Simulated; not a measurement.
**C₂H₆AlPSi: a spread of methods and bases**

Aim: run C₂H₆AlPSi under a spread of inputs, and see what each costs and gives.

Program: an electronic-structure code, Gaussian basis. Level of theory: the settings change from run to run. These are calculated values, not measurements.

## Step 1: The geometry

The structure was relaxed beforehand with PBE0-D4 in a triple-zeta def2 set.

SMILES `C#C[SiH2][PH][AlH2]`, 11 atoms, charge 0, spin multiplicity 1.

Atoms are counted from 1 here; the program's logs count them from 0.

Bond lengths: C1–C2 1.216 Å, C1–H6 1.068 Å, C2–Si3 1.860 Å, Si3–P4 2.220 Å, Si3–H7 1.483 Å, Si3–H8 1.482 Å, P4–Al5 2.391 Å, P4–H9 1.425 Å, Al5–H10 1.586 Å, Al5–H11 1.588 Å. Angles: C2–C1–H6 175.6°, C1–C2–Si3 166.9°, C2–Si3–P4 102.5°, C2–Si3–H7 107.3°, C2–Si3–H8 105.9°, P4–Si3–H7 116.6°, P4–Si3–H8 113.3°, H7–Si3–H8 110.3°, Si3–P4–Al5 82.8°, Si3–P4–H9 90.3°, Al5–P4–H9 91.6°, P4–Al5–H10 114.7°, P4–Al5–H11 116.4°, H10–Al5–H11 122.3°.

## Step 2: PBEsol/def2-TZVPD

File in.yaml:

```yaml
crystal:
  periodic: [false, false, false]
  atoms:
    - {symbol: C, position_ang: [0.504667, 1.373979, 1.238123]}
    - {symbol: C, position_ang: [-0.254207, 0.436352, 1.084032]}
    - {symbol: Si, position_ang: [-1.214373, -1.035782, 0.475514]}
    - {symbol: P, position_ang: [-0.189184, -1.521481, -1.432949]}
    - {symbol: Al, position_ang: [0.743604, 0.660204, -1.140546]}
    - {symbol: H, position_ang: [1.141373, 2.204950, 1.450368]}
    - {symbol: H, position_ang: [-1.159128, -2.067667, 1.538872]}
    - {symbol: H, position_ang: [-2.607139, -0.563479, 0.289070]}
    - {symbol: H, position_ang: [0.884490, -2.119980, -0.711244]}
    - {symbol: H, position_ang: [-0.106865, 1.836136, -1.780968]}
    - {symbol: H, position_ang: [2.322161, 0.739768, -0.989670]}
basis:
  gaussian: {orbitals: def2-TZVPD}
hamiltonian: {xc: {name: PBEsol}}
```

Launch:

```console
$ dft run in.yaml --threads 4 --pin off --events-out ev --progress --plain --max-ram 10444MiB
```

Output:

```text
Functional definition: PBEsol
  name "PBEsol"
  cite "Perdew et al., Phys. Rev. Lett. 100, 136406 (2008) doi:10.1103/PhysRevLett.100.136406"
  cite "Perdew, Burke & Ernzerhof, Phys. Rev. Lett. 77, 3865 (1996) doi:10.1103/PhysRevLett.77.3865"
  parent pbesol
  exchange = pbesol_x
  correlation = pbesol_c
1468 factors; their error is unknown
mean field evaluation 1: about -25859.1117 eV, gradient 5.4e1 eV
mean field evaluation 2: about -25845.5658 eV, gradient 8.5e1 eV
mean field evaluation 4: about -25866.4986 eV, gradient 1.1e1 eV
mean field evaluation 8: about -25866.8673 eV, gradient 2.8e-1 eV
mean field evaluation 16: about -25866.8419 eV, gradient 2.0e-3 eV
mean field -25866.84190779 eV, -950.5889069362 hartree, gradient 5.9e-5 eV, S^2 0.000000; 0 other end points of the search recorded, 0 dependent functions left out
reference -25866.84196920 eV, -950.5889091929 hartree; 30, 30 occupied and 227, 227 virtual orbitals, 1468 factors
Total energy: -25866.84196920 eV, -950.5889091929 hartree
```

Run time: 3.5 s. Hardware: 4 threads of Arm Neoverse V1, shared host; peak memory 0.39 GiB.

## Step 3: wB97X-V/cc-pVDZ

Set apart from the defaults: atoms shaken by 0.15 Å.

File in.yaml:

```yaml
crystal:
  periodic: [false, false, false]
  atoms:
    - {symbol: C, position_ang: [0.486108, 1.345924, 1.327470]}
    - {symbol: C, position_ang: [-0.284842, 0.276038, 1.104568]}
    - {symbol: Si, position_ang: [-1.313721, -1.255969, 0.344646]}
    - {symbol: P, position_ang: [-0.195287, -1.439116, -1.692832]}
    - {symbol: Al, position_ang: [0.773697, 0.983121, -1.246566]}
    - {symbol: H, position_ang: [1.044551, 2.422502, 1.540160]}
    - {symbol: H, position_ang: [-1.222846, -1.977510, 1.374804]}
    - {symbol: H, position_ang: [-2.543146, -0.476367, 0.279791]}
    - {symbol: H, position_ang: [1.097776, -2.215517, -0.786684]}
    - {symbol: H, position_ang: [-0.254789, 1.824942, -1.627525]}
    - {symbol: H, position_ang: [2.202148, 0.756344, -0.993754]}
basis:
  gaussian: {orbitals: cc-pVDZ}
hamiltonian: {xc: {name: wB97X-V}}
output: {forces: true}
```

The command is unchanged.

Output (excerpt; [...] marks lines left out):

```text
Functional definition: wB97X-V
  name "wB97X-V"
  cite "Mardirossian & Head-Gordon, Phys. Chem. Chem. Phys. 16, 9904 (2014) doi:10.1039/C3CP54374A"
  cite "Becke, J. Chem. Phys. 107, 8554 (1997) doi:10.1063/1.475007"
  cite "Vydrov & Van Voorhis, J. Chem. Phys. 133, 244103 (2010) doi:10.1063/1.3521275"
[...]
      + integral(e_c_pw_opposite_spin*poly(b97_u_opposite, cos0, cos1)) + vv10(b, c)
1083 factors; integrals over basis functions are off by at most 8.5e-4 eV
377 factors; integrals over basis functions are off by at most 1.1e-5 eV
[...]
mean field -25925.69757652 eV, -952.7518128680 hartree, gradient 6.7e-5 eV, S^2 0.000000; 0 other end points of the search recorded, 0 dependent functions left out
[...]
reference -25925.69757423 eV, -952.7518127840 hartree; 30, 30 occupied and 82, 82 virtual orbitals, 1083 factors
Total energy: -25925.69757423 eV, -952.7518127840 hartree
[...]
Atom 1 at    -0.284842     0.276038     1.104568 Å, force     4.398772     5.904034     0.829177 eV/Å
Atom 2 at    -1.313721    -1.255969     0.344646 Å, force     1.752589     5.740713    -5.585214 eV/Å
Atom 3 at    -0.195287    -1.439116    -1.692832 Å, force     2.077507    -0.942181     2.736449 eV/Å
Atom 4 at     0.773697     0.983121    -1.246566 Å, force     0.056267    -4.132825     1.726233 eV/Å
Atom 5 at     1.044551     2.422502     1.540160 Å, force    -1.729575    -3.503327    -0.467063 eV/Å
Atom 6 at    -1.222846    -1.977510     1.374804 Å, force     0.226924    -4.660879     5.182647 eV/Å
Atom 7 at    -2.543146    -0.476367     0.279791 Å, force    -0.978673    -0.113646    -0.216717 eV/Å
Atom 8 at     1.097776    -2.215517    -0.786684 Å, force    -2.362356     1.476661    -1.725186 eV/Å
Atom 9 at    -0.254789     1.824942    -1.627525 Å, force    -2.587752     2.866756    -1.332344 eV/Å
Atom 10 at     2.202148     0.756344    -0.993754 Å, force     2.020503     0.218790    -0.010974 eV/Å
Dipole moment:     0.015743     0.361017     0.252864 e Å
```

It took 7 s on 4 threads of Arm Neoverse V1, shared host; peak memory 0.37 GiB.

Largest force 8.199 eV/Å, dipole 2.12 D.

## Step 4: LC-wPBE/pcseg-2

This run has atoms shaken by 0.08 Å, a grid of angular degree 47.

File in.yaml:

```yaml
crystal:
  periodic: [false, false, false]
  atoms:
    - {symbol: C, position_ang: [0.338069, 1.331923, 1.117723]}
    - {symbol: C, position_ang: [-0.288366, 0.354194, 1.083676]}
    - {symbol: Si, position_ang: [-1.186127, -0.871771, 0.490485]}
    - {symbol: P, position_ang: [-0.296001, -1.426198, -1.477970]}
    - {symbol: Al, position_ang: [0.679539, 0.573759, -1.093559]}
    - {symbol: H, position_ang: [1.125004, 2.014079, 1.486211]}
    - {symbol: H, position_ang: [-1.196557, -2.153161, 1.385347]}
    - {symbol: H, position_ang: [-2.603576, -0.364136, 0.256964]}
    - {symbol: H, position_ang: [0.894887, -2.088393, -0.776286]}
    - {symbol: H, position_ang: [-0.134692, 1.865122, -1.837229]}
    - {symbol: H, position_ang: [2.260332, 0.590662, -0.882870]}
basis:
  gaussian: {orbitals: pcseg-2, final_grid: {core_spheres: 20, valence_spheres: 16, degree: 47}}
hamiltonian: {xc: {name: LC-wPBE}}
```

Same command.

Output (excerpt; [...] marks lines left out):

```text
Functional definition: LC-wPBE
  name "LC-wPBE"
  cite "Vydrov & Scuseria, J. Chem. Phys. 125, 234109 (2006) doi:10.1063/1.2409292"
  cite "Heyd & Scuseria, J. Chem. Phys. 120, 7274 (2004) doi:10.1063/1.1668634"
  cite "Ernzerhof & Perdew, J. Chem. Phys. 109, 3313 (1998) doi:10.1063/1.476928"
  cite "Perdew, Burke & Ernzerhof, Phys. Rev. Lett. 77, 3865 (1996) doi:10.1103/PhysRevLett.77.3865"
  parent pbe
[...]
1414 factors; their error is unknown
437 factors; integrals over basis functions are off by at most 3.0e-5 eV
[...]
mean field -25924.94976615 eV, -952.7243313438 hartree, gradient 1.0e-5 eV, S^2 0.000000; 0 other end points of the search recorded, 0 dependent functions left out
reference -25924.94976616 eV, -952.7243313442 hartree; 30, 30 occupied and 216, 216 virtual orbitals, 1414 factors
Total energy: -25924.94976616 eV, -952.7243313442 hartree
```

It took 4.5 s on 4 threads of Arm Neoverse V1, shared host; peak memory 0.51 GiB.

## Step 5: PBE0-DH/STO-3G

Set apart from the defaults: density fitting with def2-universal-jkfit, finite nuclei.

File in.yaml:

```yaml
crystal:
  periodic: [false, false, false]
  atoms:
    - {symbol: C, position_ang: [0.504667, 1.373979, 1.238123]}
    - {symbol: C, position_ang: [-0.254207, 0.436352, 1.084032]}
    - {symbol: Si, position_ang: [-1.214373, -1.035782, 0.475514]}
    - {symbol: P, position_ang: [-0.189184, -1.521481, -1.432949]}
    - {symbol: Al, position_ang: [0.743604, 0.660204, -1.140546]}
    - {symbol: H, position_ang: [1.141373, 2.204950, 1.450368]}
    - {symbol: H, position_ang: [-1.159128, -2.067667, 1.538872]}
    - {symbol: H, position_ang: [-2.607139, -0.563479, 0.289070]}
    - {symbol: H, position_ang: [0.884490, -2.119980, -0.711244]}
    - {symbol: H, position_ang: [-0.106865, 1.836136, -1.780968]}
    - {symbol: H, position_ang: [2.322161, 0.739768, -0.989670]}
basis:
  gaussian: {orbitals: STO-3G, fitting: {mean_field: def2-universal-jkfit}, nuclear_model: gaussian}
hamiltonian: {xc: {name: PBE0-DH}}
```

The command is unchanged.

Output (excerpt; [...] marks lines left out):

```text
Functional definition: PBE0-DH
  name "PBE0-DH"
  cite "Brémond & Adamo, J. Chem. Phys. 135, 024106 (2011) doi:10.1063/1.3604569"
  cite "Perdew, Burke & Ernzerhof, Phys. Rev. Lett. 77, 3865 (1996) doi:10.1103/PhysRevLett.77.3865"
[...]
642 factors; integrals over basis functions are off by at most 8.1e-3 eV
[...]
mean field -25616.29933733 eV, -941.3816372954 hartree, gradient 3.2e-6 eV, S^2 0.000000; 0 other end points of the search recorded, 0 dependent functions left out
17 core orbitals not correlated: weight in the atoms' cores, before any rotation towards them, 0.999 or more for the frozen orbitals, at most 0.000 for the correlated occupied ones
reference -25616.29934949 eV, -941.3816377426 hartree; 13, 13 occupied and 13, 13 virtual orbitals, 642 factors
second order -9.13294664 eV of doubles, -0.00000000 eV of singles
Total energy: -25617.44096782 eV, -941.4235914424 hartree
```

Wall time 0.75 s (4 threads of Arm Neoverse V1, shared host).

## Step 6: BLYP/cc-pVTZ-DK

Options: charge -1, multiplicity 2, atoms shaken by 0.08 Å, D3(BJ) with three-body dispersion, the search for lower states set to full.

File in.yaml:

```yaml
crystal:
  periodic: [false, false, false]
  atoms:
    - {symbol: C, position_ang: [0.370691, 1.259006, 1.220826]}
    - {symbol: C, position_ang: [-0.117721, 0.406962, 1.214132]}
    - {symbol: Si, position_ang: [-1.257719, -0.975021, 0.423977]}
    - {symbol: P, position_ang: [-0.152983, -1.405059, -1.412009]}
    - {symbol: Al, position_ang: [0.783706, 0.648121, -1.018467]}
    - {symbol: H, position_ang: [1.049644, 2.238847, 1.536246]}
    - {symbol: H, position_ang: [-1.145513, -2.122074, 1.631444]}
    - {symbol: H, position_ang: [-2.632599, -0.473026, 0.190267]}
    - {symbol: H, position_ang: [0.977753, -2.124598, -0.753749]}
    - {symbol: H, position_ang: [-0.222635, 1.839866, -1.883880]}
    - {symbol: H, position_ang: [2.495578, 0.575657, -1.014720]}
basis:
  gaussian: {orbitals: cc-pVTZ-DK}
total_charge: -1
magnetization: {spin_polarized: true, initial_magnetization: 1}
hamiltonian: {xc: {name: BLYP}, dispersion: d3bjatm}
scf: {lower_state_search: full}
output: {forces: true}
```

The command is unchanged.

Output (excerpt; [...] marks lines left out):

```text
Functional definition: BLYP
  name "BLYP"
  cite "Becke, Phys. Rev. A 38, 3098 (1988) doi:10.1103/PhysRevA.38.3098"
  cite "Lee, Yang & Parr, Phys. Rev. B 37, 785 (1988) doi:10.1103/PhysRevB.37.785"
[...]
1499 factors; their error is unknown
[...]
mean field -25979.60065662 eV, -954.7327145250 hartree, gradient 1.1e-5 eV, S^2 0.751567; 10 other end points of the search recorded, 0 dependent functions left out
[...]
reference -25979.60109694 eV, -954.7327307064 hartree; 31, 30 occupied and 215, 216 virtual orbitals, 1499 factors
Total energy: -25980.36840402 eV, -954.7609287216 hartree
Relativity: scalar
Atom 0 at     0.370691     1.259006     1.220826 Å, force    26.616873    43.784316     0.264354 eV/Å
Atom 1 at    -0.117721     0.406962     1.214132 Å, force   -26.472885   -42.389357     0.234042 eV/Å
Atom 2 at    -1.257719    -0.975021     0.423977 Å, force     1.389026    -0.946924     3.382073 eV/Å
Atom 3 at    -0.152983    -1.405059    -1.412009 Å, force     0.963583    -1.383629    -1.656240 eV/Å
Atom 4 at     0.783706     0.648121    -1.018467 Å, force     0.993031     1.833602    -1.309098 eV/Å
Atom 5 at     1.049644     2.238847     1.536246 Å, force    -1.758775    -2.158321    -0.422629 eV/Å
Atom 6 at    -1.145513    -2.122074     1.631444 Å, force    -0.534651     1.036894    -0.990238 eV/Å
Atom 7 at    -2.632599    -0.473026     0.190267 Å, force    -0.278300     0.288928     0.177650 eV/Å
Atom 8 at     0.977753    -2.124598    -0.753749 Å, force    -0.873001     0.435876    -0.141402 eV/Å
Atom 9 at    -0.222635     1.839866    -1.883880 Å, force     0.939499    -0.734562     0.533730 eV/Å
Atom 10 at     2.495578     0.575657    -1.014720 Å, force    -0.984400     0.233177    -0.072241 eV/Å
Dipole moment:    -0.341283    -0.252927     0.469219 e Å
```

Run time: 21 s. Hardware: 4 threads of Arm Neoverse V1, shared host; peak memory 0.91 GiB.

Largest force 51.241 eV/Å, ⟨S²⟩ 0.752.

(Continued in part 2 of 2.)
